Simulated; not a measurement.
# WSi (triplet): one geometry, many settings

What do other methods and options give for WSi (triplet) at this geometry, and how long do they take?

Computed with an electronic-structure code, Gaussian basis. Level: the settings change from run to run.

20 further runs of the same task are left out: 6 for a known fault of the program, 2 that didn't finish, 12 set aside as unsound or not needed.

**1. The system**

The geometry is a PBE0/def2-TZVP stationary point (not a proven minimum). No spin-orbit coupling is included. Elements past krypton take def2 core potentials.

2 atoms, charge 0, spin multiplicity 3.

Atoms are counted from 1 here; the program's logs count them from 0.

Bond lengths: W1–Si2 2.218 Å.

**2. HF/def2-SVP**

in.yaml

```yaml
crystal:
  periodic: [false, false, false]
  atoms:
    - {symbol: W, position_ang: [0.000000, 0.000000, 0.000000]}
    - {symbol: Si, position_ang: [0.000000, 0.000000, 2.218234]}
basis:
  gaussian: {orbitals: def2-SVP}
magnetization: {spin_polarized: false, initial_magnetization: 2}
hamiltonian: {xc: hf}
output: {orbitals: {seedname: orbitals}}
```

The run is started by

```bash
$ dft run in.yaml --threads 1 --pin off --events-out ev --progress --plain --max-ram 2393MiB
```

The program printed:

```text
Functional definition: HF
  name "HF"
  cite "Fock, Z. Phys. 61, 126 (1930) doi:10.1007/BF01340294"
  parent pbe
  exchange = exact_x
  correlation = 0
483 factors; integrals over basis functions are off by at most 8.3e-4 eV
mean field evaluation 1: about -9659.3326 eV, gradient 1.7e1 eV
mean field evaluation 2: about -9659.3360 eV, gradient 1.7e1 eV
mean field evaluation 4: about -9660.6531 eV, gradient 2.8e0 eV
mean field evaluation 8: about -9660.8308 eV, gradient 2.5e-1 eV
mean field evaluation 16: about -9629.3753 eV, gradient 1.0e3 eV
mean field evaluation 32: about -9660.8144 eV, gradient 3.1e-1 eV
mean field evaluation 64: about -9660.4543 eV, gradient 2.8e-1 eV
mean field evaluation 96: about -9660.3935 eV, gradient 6.9e-1 eV
mean field evaluation 128: about -9659.4759 eV, gradient 1.0e-1 eV
mean field evaluation 160: about -9660.4167 eV, gradient 2.5e-1 eV
mean field evaluation 192: about -9659.7814 eV, gradient 1.0e0 eV
mean field evaluation 224: about -9660.4429 eV, gradient 5.9e-1 eV
mean field evaluation 256: about -9659.4329 eV, gradient 1.4e0 eV
mean field -9660.83398933 eV, -355.0291007594 hartree, gradient 1.9e-5 eV, S^2 2.000000; 7 other end points of the search recorded, 0 dependent functions left out
reference -9660.83398933 eV, -355.0291007594 hartree; 15, 13 occupied and 35, 37 virtual orbitals, 483 factors
Total energy: -9660.83398933 eV, -355.0291007594 hartree
```

Run time: 1.6 s. Hardware: 1 thread of Intel Xeon 6975P-C, shared host.

**3. CASSCF(6,4)/def2-SVP**

in.yaml, as its differences from that of step 2:

```diff
@@ -8,3 +8,2 @@
 magnetization: {spin_polarized: false, initial_magnetization: 2}
-hamiltonian: {xc: hf}
-output: {orbitals: {seedname: orbitals}}
+correlation: {active_space: {window: {electrons: 6, orbitals: 4}}}
```

Launched as before.

The program printed (excerpt; [...] marks lines left out):

```text
Functional definition: HF
  name "HF"
  cite "Fock, Z. Phys. 61, 126 (1930) doi:10.1007/BF01340294"
  parent pbe
[...]
483 factors; integrals over basis functions are off by at most 8.3e-4 eV
[...]
mean field -9660.83398933 eV, -355.0291007594 hartree, gradient 2.1e-6 eV, S^2 2.000000; 15 other end points of the search recorded, 0 dependent functions left out
reference -9660.83398933 eV, -355.0291007594 hartree; 15, 13 occupied and 35, 37 virtual orbitals, 483 factors
state -9660.83399969 eV, -355.0291011400 hartree
Total energy: -9660.83399969 eV, -355.0291011400 hartree
```

It took 5 s on 1 thread of Intel Xeon 6975P-C, shared host.

From the report: 16 determinants; active occupations 2.00, 2.00, 1.00, 1.00.

**4. CCSD/def2-SVP**

in.yaml, as its differences from that of step 3:

```diff
@@ -8,2 +8,3 @@
 magnetization: {spin_polarized: false, initial_magnetization: 2}
-correlation: {active_space: {window: {electrons: 6, orbitals: 4}}}
+hamiltonian: {xc: {name: r2SCAN}}
+correlation: {method: ccsd, electrons: all, diis_vectors: 4}
```

Same command.

The program printed (excerpt; [...] marks lines left out):

```text
Functional definition: r2SCAN
  name "r2SCAN"
  cite "Furness, Kaplan, Ning, Perdew & Sun, J. Phys. Chem. Lett. 11, 8208 (2020) doi:10.1021/acs.jpclett.0c02405"
  cite "Furness, Kaplan, Ning, Perdew & Sun, J. Phys. Chem. Lett. 11, 9248 (2020) doi:10.1021/acs.jpclett.0c03077"
  parent r2scan
[...]
483 factors; integrals over basis functions are off by at most 8.3e-4 eV
[...]
mean field -9695.46574985 eV, -356.3017944843 hartree, gradient 7.6e-6 eV, S^2 2.000000; 15 other end points of the search recorded, 0 dependent functions left out
unrestricted determinant -9662.29513797 eV, -355.0827969815 hartree, S^2 3.6783
reference -9660.47326865 eV, -355.0158445188 hartree; 15, 13 occupied and 35, 37 virtual orbitals, 483 factors
second order -11.78136272 eV of doubles, -0.35200086 eV of singles
cycle   1  -9.65202372 eV  change     2.5e0 eV  update   2.3e-1
[...]
cycle  18  -10.76344789 eV  change   -7.4e-6 eV  update   3.0e-5
WARN: the results are in doubt because among natural orbitals full CI differs from the method by -0.143 eV
Total energy: -9671.23671654 eV, -355.4113939330 hartree
In doubt: among natural orbitals full CI differs from the method by -0.143 eV
```

It took 21 s on 1 thread of Intel Xeon 6975P-C, shared host.

From the report: correlation -10.7634 eV; T1 0.025; largest double amplitude 0.09. The orbitals are Kohn-Sham ones, so correlation energy and T1 don't compare with those on Hartree-Fock orbitals. The program marks this result as in doubt; its last lines say why.

**5. CISD/def2-mTZVP**

in.yaml

```yaml
crystal:
  periodic: [false, false, false]
  atoms:
    - {symbol: W, position_ang: [0.000000, 0.000000, 0.000000]}
    - {symbol: Si, position_ang: [0.000000, 0.000000, 2.218234]}
basis:
  gaussian: {orbitals: def2-mTZVP, point_charges: [{charge: -1.00, position_ang: [3.356, 0.907, -0.863]}]}
magnetization: {spin_polarized: false, initial_magnetization: 2}
hamiltonian: {pseudopotentials: {relativity: scalar}}
correlation: {active_space: {ras: {orbitals: [8, 2, 43], electrons: 18, max_holes: 2, max_particles: 2}, fixed_orbitals: true}}
```

Same command.

The program printed (excerpt; [...] marks lines left out):

```text
Functional definition: HF
  name "HF"
  cite "Fock, Z. Phys. 61, 126 (1930) doi:10.1007/BF01340294"
  parent pbe
[...]
591 factors; integrals over basis functions are off by at most 3.0e-4 eV
[...]
mean field -9678.76548577 eV, -355.6880710993 hartree, gradient 5.9e-6 eV, S^2 2.000000; 14 other end points of the search recorded, 0 dependent functions left out
reference -9678.76548577 eV, -355.6880710993 hartree; 15, 13 occupied and 43, 45 virtual orbitals, 591 factors
state -9686.66969004 eV, -355.9785452486 hartree
Total energy: -9686.66969004 eV, -355.9785452486 hartree
Relativity: scalar
```

Run time: 40 s. Hardware: 1 thread of Intel Xeon 6975P-C, shared host; peak memory 0.31 GiB.

From the report: 1,004,193 determinants.

**6. CCSD on ROHF/def2-SVP**

in.yaml

```yaml
crystal:
  periodic: [false, false, false]
  atoms:
    - {symbol: W, position_ang: [0.000000, 0.000000, 0.000000]}
    - {symbol: Si, position_ang: [0.000000, 0.000000, 2.218234]}
basis:
  gaussian: {orbitals: def2-SVP}
magnetization: {spin_polarized: false, initial_magnetization: 2}
correlation: {method: ccsd, electrons: all}
```

Launched as before.

The program printed (excerpt; [...] marks lines left out):

```text
Functional definition: HF
  name "HF"
  cite "Fock, Z. Phys. 61, 126 (1930) doi:10.1007/BF01340294"
  parent pbe
[...]
483 factors; integrals over basis functions are off by at most 8.3e-4 eV
[...]
mean field -9660.83398933 eV, -355.0291007594 hartree, gradient 2.1e-6 eV, S^2 2.000000; 28 other end points of the search recorded, 0 dependent functions left out
[...]
determinant -9660.83398933 eV, -355.0291007594 hartree, with singles and doubles -9671.27025248 eV, -355.4126263564 hartree
determinant -9660.41957056 eV, -355.0138711506 hartree, with singles and doubles -9670.65605644 eV, -355.3900550682 hartree
determinant -9660.41940832 eV, -355.0138651884 hartree, with singles and doubles -9670.66409185 eV, -355.3903503638 hartree
determinant -9660.05647421 eV, -355.0005276057 hartree, with singles and doubles -9670.58768531 eV, -355.3875424755 hartree
[...]
determinant -9658.35218368 eV, -354.9378960840 hartree, with singles and doubles -9668.20460245 eV, -355.2999657954 hartree
determinant -9658.32458616 eV, -354.9368818940 hartree, with singles and doubles -9668.44750872 eV, -355.3088924364 hartree
determinant -9658.19807651 eV, -354.9322327500 hartree, with singles and doubles -9667.72377097 eV, -355.2822955646 hartree
determinant -9658.02417470 eV, -354.9258419761 hartree, with singles and doubles -9667.58075683 eV, -355.2770398918 hartree
unrestricted determinant -9662.71897055 eV, -355.0983725417 hartree, S^2 4.4904
reference -9660.83398933 eV, -355.0291007594 hartree; 15, 13 occupied and 35, 37 virtual orbitals, 483 factors
second order -11.00941085 eV of doubles, -0.09057752 eV of singles
cycle   1  -10.44143949 eV  change   -5.2e-3 eV  update   6.6e-3
[...]
cycle  12  -10.45052354 eV  change    9.0e-6 eV  update   2.2e-5
WARN: the results are in doubt because among natural orbitals full CI differs from the method by -0.128 eV
Total energy: -9671.28451287 eV, -355.4131504159 hartree
In doubt: among natural orbitals full CI differs from the method by -0.128 eV
```

It took 32 s on 1 thread of Intel Xeon 6975P-C, shared host; peak memory 0.27 GiB.

From the report: correlation -10.4505 eV; T1 0.034; largest double amplitude 0.08. Mind the lines of doubt at the end of the log.

**7. All runs side by side**

 † marks a result that the program doubts.

```
                                                  level  correlated  functions  energy (eV)   time
                                            HF/def2-SVP                     50   -9660.8340  1.6 s
                                   CASSCF(6,4)/def2-SVP                     50   -9660.8340    5 s
                   CCSD/def2-SVP (on r2SCAN orbitals) †         all         50   -9671.2367   21 s
CISD/def2-mTZVP (beside a point charge, relativity set)     valence         58   -9686.6697   40 s
                                CCSD on ROHF/def2-SVP †         all         50   -9671.2845   32 s
```

**8. What came out**

| quantity | value |
| --- | --- |
| runs | 5 |
| quickest | HF/def2-SVP, 1.6 s |
| slowest | CISD/def2-mTZVP (beside a point charge, relativity set), 40 s |

Total energies in different bases, with other cores or another treatment of relativity can't be set against each other. CISD/def2-mTZVP (beside a point charge, relativity set) took 25 times as long as HF/def2-SVP; the jobs differ in more than the method.
